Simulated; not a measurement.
# C3H8GaS radical: single points with varied inputs, part 2 of 2

Gaussian basis; the settings change from run to run.

## (7) B2PLYP/cc-pVTZ-DK

This run has multiplicity 4.

File in.yaml:

```yaml
crystal:
  periodic: [false, false, false]
  atoms:
    - {symbol: C, position_ang: [-0.467168, -0.465186, 1.343371]}
    - {symbol: C, position_ang: [0.014884, -0.781678, -0.063391]}
    - {symbol: C, position_ang: [1.429955, -0.288142, -0.319056]}
    - {symbol: Ga, position_ang: [-1.236069, 0.116928, -1.394721]}
    - {symbol: S, position_ang: [-1.238684, 2.356639, -1.182937]}
    - {symbol: H, position_ang: [-1.473337, -0.846430, 1.536532]}
    - {symbol: H, position_ang: [-0.478479, 0.611820, 1.535173]}
    - {symbol: H, position_ang: [0.201175, -0.918122, 2.086829]}
    - {symbol: H, position_ang: [-0.045895, -1.857341, -0.247126]}
    - {symbol: H, position_ang: [2.126921, -0.738184, 0.399508]}
    - {symbol: H, position_ang: [1.787219, -0.542308, -1.320468]}
    - {symbol: H, position_ang: [1.507337, 0.797195, -0.205385]}
    - {symbol: H, position_ang: [-2.127849, 2.554809, -2.168319]}
basis:
  gaussian: {orbitals: cc-pVTZ-DK}
magnetization: {spin_polarized: true, initial_magnetization: 3}
hamiltonian: {xc: {name: B2PLYP}}
output: {forces: true}
```

Command:

```
dft run in.yaml --threads 2 --pin off --events-out ev --progress --plain --max-ram 22528MiB --backend cuda --devices 0, --max-vram 18GiB
```

Output, shortened:

```text
Functional definition: B2PLYP
  name "B2PLYP"
  cite "Grimme, J. Chem. Phys. 124, 034108 (2006) doi:10.1063/1.2148954"
  cite "Becke, Phys. Rev. A 38, 3098 (1988) doi:10.1103/PhysRevA.38.3098"
  cite "Lee, Yang & Parr, Phys. Rev. B 37, 785 (1988) doi:10.1103/PhysRevB.37.785"
[...]
1603 factors; integrals over basis functions are off by at most 1.1e-3 eV
[...]
mean field -66975.76024688 eV, -2461.3137912721 hartree, gradient 1.8e-6 eV, S^2 3.766170; 5 other end points of the search recorded, 0 dependent functions left out
17 core orbitals not correlated: weight in the atoms' cores, before any rotation towards them, 1.000 or more for the frozen orbitals, at most 0.000 for the correlated occupied ones
reference -66975.76042811 eV, -2461.3137979320 hartree; 21, 18 occupied and 241, 244 virtual orbitals, 1603 factors
second order -27.83046718 eV of doubles, -0.00000000 eV of singles
[...]
Atom 3 at    -1.236069     0.116928    -1.394721 Å, force    -1.705736    -1.066351    -2.042458 eV/Å
Atom 4 at    -1.238684     2.356639    -1.182937 Å, force     0.352283     1.349777     0.526991 eV/Å
Atom 5 at    -1.473337    -0.846430     1.536532 Å, force     0.186255     0.052797    -0.111919 eV/Å
Atom 6 at    -0.478479     0.611820     1.535173 Å, force     0.055174    -0.136209    -0.016616 eV/Å
Atom 7 at     0.201175    -0.918122     2.086829 Å, force     0.131772    -0.064300    -0.118587 eV/Å
Atom 8 at    -0.045895    -1.857341    -0.247126 Å, force    -0.636290     0.179989    -0.708829 eV/Å
Atom 9 at     2.126921    -0.738184     0.399508 Å, force    -0.128805    -0.085809     0.106079 eV/Å
Atom 10 at     1.787219    -0.542308    -1.320468 Å, force    -0.139717     0.021736     0.173104 eV/Å
Atom 11 at     1.507337     0.797195    -0.205385 Å, force    -0.008044    -0.141784     0.040993 eV/Å
Atom 12 at    -2.127849     2.554809    -2.168319 Å, force    -0.011513    -0.197971    -0.030314 eV/Å
Dipole moment:     0.399436    -0.208447     0.434291 e Å
```

Wall time 33 s (1 × H100 (card shared with other runs) with 2 threads of AMD EPYC 7R13, shared host); peak host memory 1.7 GiB.

Largest force 3.880 eV/Å, dipole 3.01 D, ⟨S²⟩ 3.766.

## (8) RPBE/def2-mTZVP

Set apart from the defaults: charge +1, multiplicity 1, unrestricted orbitals.

Edit in.yaml of step 7 so:

```diff
@@ -17,5 +17,6 @@
 basis:
-  gaussian: {orbitals: cc-pVTZ-DK}
-magnetization: {spin_polarized: true, initial_magnetization: 3}
-hamiltonian: {xc: {name: B2PLYP}}
+  gaussian: {orbitals: def2-mTZVP}
+total_charge: 1
+magnetization: {spin_polarized: true, initial_magnetization: 0}
+hamiltonian: {xc: {name: RPBE}}
 output: {forces: true}
```

Command:

```
dft run in.yaml --threads 2 --pin off --events-out ev --progress --plain --max-ram 22528MiB --backend cpu
```

Output, shortened:

```text
Functional definition: RPBE
  name "RPBE"
  cite "Hammer, Hansen & Nørskov, Phys. Rev. B 59, 7413 (1999) doi:10.1103/PhysRevB.59.7413"
  cite "Perdew, Burke & Ernzerhof, Phys. Rev. Lett. 77, 3865 (1996) doi:10.1103/PhysRevLett.77.3865"
[...]
1505 factors; their error is unknown
[...]
mean field -66446.09390914 eV, -2441.8489123808 hartree, gradient 3.8e-5 eV, S^2 0.000000; 2 other end points of the search recorded, 0 dependent functions left out
[...]
reference -66446.09395480 eV, -2441.8489140588 hartree; 36, 36 occupied and 103, 103 virtual orbitals, 1505 factors
Total energy: -66446.09395480 eV, -2441.8489140588 hartree
Atom 0 at    -0.467168    -0.465186     1.343371 Å, force    -0.950787     0.513518    -0.270576 eV/Å
Atom 1 at     0.014884    -0.781678    -0.063391 Å, force     0.868651    -1.780074     0.817309 eV/Å
[...]
Atom 3 at    -1.236069     0.116928    -1.394721 Å, force     0.469706     1.281152     0.650182 eV/Å
Atom 4 at    -1.238684     2.356639    -1.182937 Å, force    -0.106740    -0.538689    -0.173581 eV/Å
Atom 5 at    -1.473337    -0.846430     1.536532 Å, force    -0.180542    -0.135991     0.165351 eV/Å
Atom 6 at    -0.478479     0.611820     1.535173 Å, force     0.045016     0.215994     0.185368 eV/Å
Atom 7 at     0.201175    -0.918122     2.086829 Å, force     0.272552    -0.189137    -0.037522 eV/Å
Atom 8 at    -0.045895    -1.857341    -0.247126 Å, force    -0.070025    -0.242557    -0.106129 eV/Å
Atom 9 at     2.126921    -0.738184     0.399508 Å, force    -0.053303    -0.220004     0.246958 eV/Å
Atom 10 at     1.787219    -0.542308    -1.320468 Å, force     0.200163    -0.100381    -0.167845 eV/Å
Atom 11 at     1.507337     0.797195    -0.205385 Å, force     0.155819     0.225585     0.090342 eV/Å
Atom 12 at    -2.127849     2.554809    -2.168319 Å, force    -0.445095     0.383395    -0.465174 eV/Å
Dipole moment:    -0.147099    -0.476652    -0.212342 e Å
```

It took 4.6 s on 2 threads of AMD EPYC 7R13, shared host.

Largest force 2.143 eV/Å, ⟨S²⟩ 0.000.

## (9) wB97X/def2-TZVPD

Set apart from the defaults: density fitting with def2-universal-jkfit, high accuracy.

Edit in.yaml of step 8 so:

```diff
@@ -17,6 +17,5 @@
 basis:
-  gaussian: {orbitals: def2-mTZVP}
-total_charge: 1
-magnetization: {spin_polarized: true, initial_magnetization: 0}
-hamiltonian: {xc: {name: RPBE}}
-output: {forces: true}
+  gaussian: {orbitals: def2-TZVPD, fitting: {mean_field: def2-universal-jkfit}}
+magnetization: {spin_polarized: true, initial_magnetization: 1}
+hamiltonian: {xc: {name: wB97X}}
+accuracy: high
```

Command:

```
dft run in.yaml --threads 2 --pin off --events-out ev --progress --plain --max-ram 22528MiB --backend cuda --devices 0, --max-vram 18GiB
```

Output, shortened:

```text
Functional definition: wB97X
  name "wB97X"
  cite "Chai & Head-Gordon, J. Chem. Phys. 128, 084106 (2008) doi:10.1063/1.2834918"
  cite "Becke, J. Chem. Phys. 107, 8554 (1997) doi:10.1063/1.475007"
[...]
  # The coefficients of nought are those of the uniform gas.
[...]
      + exact_x_lr(omega)
[...]
      + integral(e_c_pw_opposite_spin*poly(b97_u_opposite, 1, cos1, cos2, cos3, cos4))
763 factors; integrals over basis functions are off by at most 5.5e-1 eV
763 factors; integrals over basis functions are off by at most 1.3e-4 eV
[...]
mean field -66457.00578859 eV, -2442.2499165543 hartree, gradient 4.3e-8 eV, S^2 0.756580; 0 other end points of the search recorded, 0 dependent functions left out
reference -66457.00578391 eV, -2442.2499163822 hartree; 37, 36 occupied and 246, 247 virtual orbitals, 763 factors
Total energy: -66457.00578391 eV, -2442.2499163822 hartree
```

It took 15 s on 1 × H100 (card shared with other runs) with 2 threads of AMD EPYC 7R13, shared host; peak host memory 1.6 GiB.

⟨S²⟩ 0.757.

## (10) LC-wPBE/aug-cc-pVDZ

Set apart from the defaults: the search for lower states set to light.

Edit in.yaml of step 9 so:

```diff
@@ -17,5 +17,6 @@
 basis:
-  gaussian: {orbitals: def2-TZVPD, fitting: {mean_field: def2-universal-jkfit}}
+  gaussian: {orbitals: aug-cc-pVDZ}
 magnetization: {spin_polarized: true, initial_magnetization: 1}
-hamiltonian: {xc: {name: wB97X}}
-accuracy: high
+hamiltonian: {xc: {name: LC-wPBE}}
+scf: {lower_state_search: light}
+output: {forces: true}
```

Command:

```
dft run in.yaml --threads 2 --pin off --events-out ev --progress --plain --max-ram 22528MiB --backend cpu
```

Output, shortened:

```text
Functional definition: LC-wPBE
  name "LC-wPBE"
  cite "Vydrov & Scuseria, J. Chem. Phys. 125, 234109 (2006) doi:10.1063/1.2409292"
  cite "Heyd & Scuseria, J. Chem. Phys. 120, 7274 (2004) doi:10.1063/1.1668634"
  cite "Ernzerhof & Perdew, J. Chem. Phys. 109, 3313 (1998) doi:10.1063/1.476928"
  cite "Perdew, Burke & Ernzerhof, Phys. Rev. Lett. 77, 3865 (1996) doi:10.1103/PhysRevLett.77.3865"
  parent pbe
[...]
1990 factors; their error is unknown
1048 factors; integrals over basis functions are off by at most 1.6e-5 eV
[...]
mean field -66442.68156290 eV, -2441.7235109694 hartree, gradient 4.9e-5 eV, S^2 0.757245; 0 other end points of the search recorded, 0 dependent functions left out
[...]
reference -66442.68156291 eV, -2441.7235109699 hartree; 37, 36 occupied and 167, 168 virtual orbitals, 1990 factors
Total energy: -66442.68156291 eV, -2441.7235109699 hartree
[...]
Atom 3 at    -1.236069     0.116928    -1.394721 Å, force     0.264530     0.073283     0.306870 eV/Å
Atom 4 at    -1.238684     2.356639    -1.182937 Å, force     0.072580    -0.261395     0.056737 eV/Å
Atom 5 at    -1.473337    -0.846430     1.536532 Å, force    -0.137427    -0.057975     0.019357 eV/Å
Atom 6 at    -0.478479     0.611820     1.535173 Å, force     0.002080     0.145560     0.014618 eV/Å
Atom 7 at     0.201175    -0.918122     2.086829 Å, force     0.058485    -0.045744     0.076019 eV/Å
Atom 8 at    -0.045895    -1.857341    -0.247126 Å, force     0.030618    -0.171062     0.016624 eV/Å
Atom 9 at     2.126921    -0.738184     0.399508 Å, force     0.071790    -0.044214     0.063393 eV/Å
Atom 10 at     1.787219    -0.542308    -1.320468 Å, force     0.042049    -0.040879    -0.137646 eV/Å
Atom 11 at     1.507337     0.797195    -0.205385 Å, force    -0.000807     0.144666     0.017445 eV/Å
Atom 12 at    -2.127849     2.554809    -2.168319 Å, force    -0.108138     0.061652    -0.116078 eV/Å
Dipole moment:     0.013224    -0.393525    -0.022598 e Å
```

It took 14 s on 2 threads of AMD EPYC 7R13, shared host; peak memory 0.9 GiB.

Largest force 0.644 eV/Å, dipole 1.89 D, ⟨S²⟩ 0.757.

## (11) The runs in one table

```
              level  charge  multiplicity  geometry  functions  energy (eV)   time
    BHLYP/def2-TZVP       0             2   relaxed        226   -66453.779   41 s
      r2SCAN/6-31G*       0             2   relaxed        115   -66440.941    8 s
    CAM-B3LYP/6-31G       0             2    scaled         85   -66442.694  8.5 s
     PBE/def2-TZVPD       0             2   relaxed        283   -66439.569  3.7 s
      wB97X/pcseg-2       0             2   relaxed        279   -66458.324   11 s
  B2PLYP/cc-pVTZ-DK       0             4   relaxed        279   -66983.275   33 s
    RPBE/def2-mTZVP       1             1   relaxed        139   -66446.094  4.6 s
   wB97X/def2-TZVPD       0             2   relaxed        283   -66457.006   15 s
LC-wPBE/aug-cc-pVDZ       0             2   relaxed        204   -66442.682   14 s
```

## (12) What came out

The summary covers parts 1 to 2.

| quantity | value |
| --- | --- |
| runs | 9 |
| quickest | PBE/def2-TZVPD, 3.7 s |
| slowest | BHLYP/def2-TZVP, 41 s |
| spread of total energies, same state and geometry | 18.8 eV |
| dipole, same state and geometry | 1.75 to 1.90 D |

In words: BHLYP/def2-TZVP took 11 times as long as PBE/def2-TZVPD. The jobs differ in tasks and options as well as level. Total energies at one charge and spin differ by 19 eV between levels, so only differences within one level mean anything. At the PBE0-D4/def2-TZVP geometry and in the same state, runs without warnings or point charges leave forces up to 0.64 eV/Å (LC-wPBE/aug-cc-pVDZ). At that geometry and state the dipole changes by 8 % between the lowest and highest value.
